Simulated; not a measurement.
# The series with 20 electrons, Ca to Am⁷⁵⁺

The task here is to estimate one member of a computed series from the others.

Program: a radial shooting solver on a logarithmic mesh, Libxc functionals. Level of theory: scalar-relativistic Kohn-Sham, PBE, spin-polarised, spherical densities, finite nucleus; open shells are filled with parallel spins first. These are calculated values, not measurements, unless marked.

## What is computed

```
electrons     : 20
ions          : Ca, Mn⁵⁺, Zn¹⁰⁺, Br¹⁵⁺, Zr²⁰⁺, Rh²⁵⁺, Sn³⁰⁺, Cs³⁵⁺, Nd⁴⁰⁺, Tb⁴⁵⁺, Yb⁵⁰⁺, Re⁵⁵⁺, Hg⁶⁰⁺, At⁶⁵⁺, Th⁷⁰⁺, Am⁷⁵⁺
configuration : NIST ground configuration of each
```

Set-up of the first run:

Input:

```text
Z 20
configuration [Ar] 4s2
relativity scalar-relativistic
functional pbe,pbe
spin polarised
nucleus finite rms 3.4776 fm
c 137.035999084
```

Among the steps run: Ca, [Ar] 4s2; Mn⁵⁺, [Ar] 3d2; Zn¹⁰⁺, [Ar] 3d2; Br¹⁵⁺, [Ar] 3d2; Zr²⁰⁺, [Ar] 3d2; Rh²⁵⁺, [Ar] 3d2; Sn³⁰⁺, [Ar] 3d2; Cs³⁵⁺, [Ar] 3d2; Nd⁴⁰⁺, [Ar] 3d2; Tb⁴⁵⁺, [Ar] 3d2; Yb⁵⁰⁺, [Ar] 3d2; Re⁵⁵⁺, [Ar] 3d2; Hg⁶⁰⁺, [Ar] 3d2; At⁶⁵⁺, [Ar] 3d2; Th⁷⁰⁺, [Ar] 3d2; Am⁷⁵⁺, [Ar] 3d2.

One of the session's tables, all rows but one given; the rest of the session is left out.

```
  ion  E (hartree)  ε(2p) (eV)  ε(3s) (eV)  ε(3p) (eV)  ε(4s, empty in some) (eV)
   Ca   -680.32405     -334.74     -47.092     -28.008                     -3.766
 Mn⁵⁺  -1151.77506     -716.73     -166.51     -134.28                    -56.044
Zn¹⁰⁺  -1756.50048     -1288.2     -378.72     -330.98                    -158.26
Br¹⁵⁺  -2495.94101     -2036.1     -671.65     -606.29                    -305.63
Zr²⁰⁺  -3372.71753     -2961.0     -1045.9     -959.95                    -498.10
Rh²⁵⁺            ?           ?           ?           ?                          ?
Sn³⁰⁺  -5552.07892     -5349.6     -2046.2     -1905.0                    -1021.2
Cs³⁵⁺   -6863.3337     -6818.8     -2677.7     -2498.5                    -1354.0
Nd⁴⁰⁺   -8329.4390     -8475.7     -3401.6     -3174.6                    -1736.4
Tb⁴⁵⁺   -9956.9300    -10324.3     -4222.4     -3934.7                    -2170.2
Yb⁵⁰⁺  -11753.4713    -12369.2     -5145.6     -4781.0                    -2657.6
Re⁵⁵⁺  -13728.3314    -14615.1     -6177.8     -5715.3                    -3201.6
Hg⁶⁰⁺  -15892.2626    -17067.6     -7327.0     -6740.1                    -3805.3
At⁶⁵⁺  -18258.3118    -19732.7     -8602.8     -7857.9                    -4472.7
Th⁷⁰⁺  -20841.5397      -22617    -10017.1     -9071.7                    -5208.5
Am⁷⁵⁺  -23661.6954      -25727    -11584.8    -10384.5                    -6018.9
```

Q: Estimate the row for Rh²⁵⁺ from the others.

The run gave: E (hartree): -4390.10892; ε(2p) (eV): -4064.7; ε(3s) (eV): -1503.3; ε(3p) (eV): -1392.5; ε(4s, empty in some) (eV): -736.29. In the column «E (hartree)» it lies between Sn³⁰⁺ (-5552.07892) and Zr²⁰⁺ (-3372.71753).

Time and hardware: 16 timed runs behind this needed 0.11 to 0.15 s of wall time each (median 0.11 s), on one thread (processor not recorded).
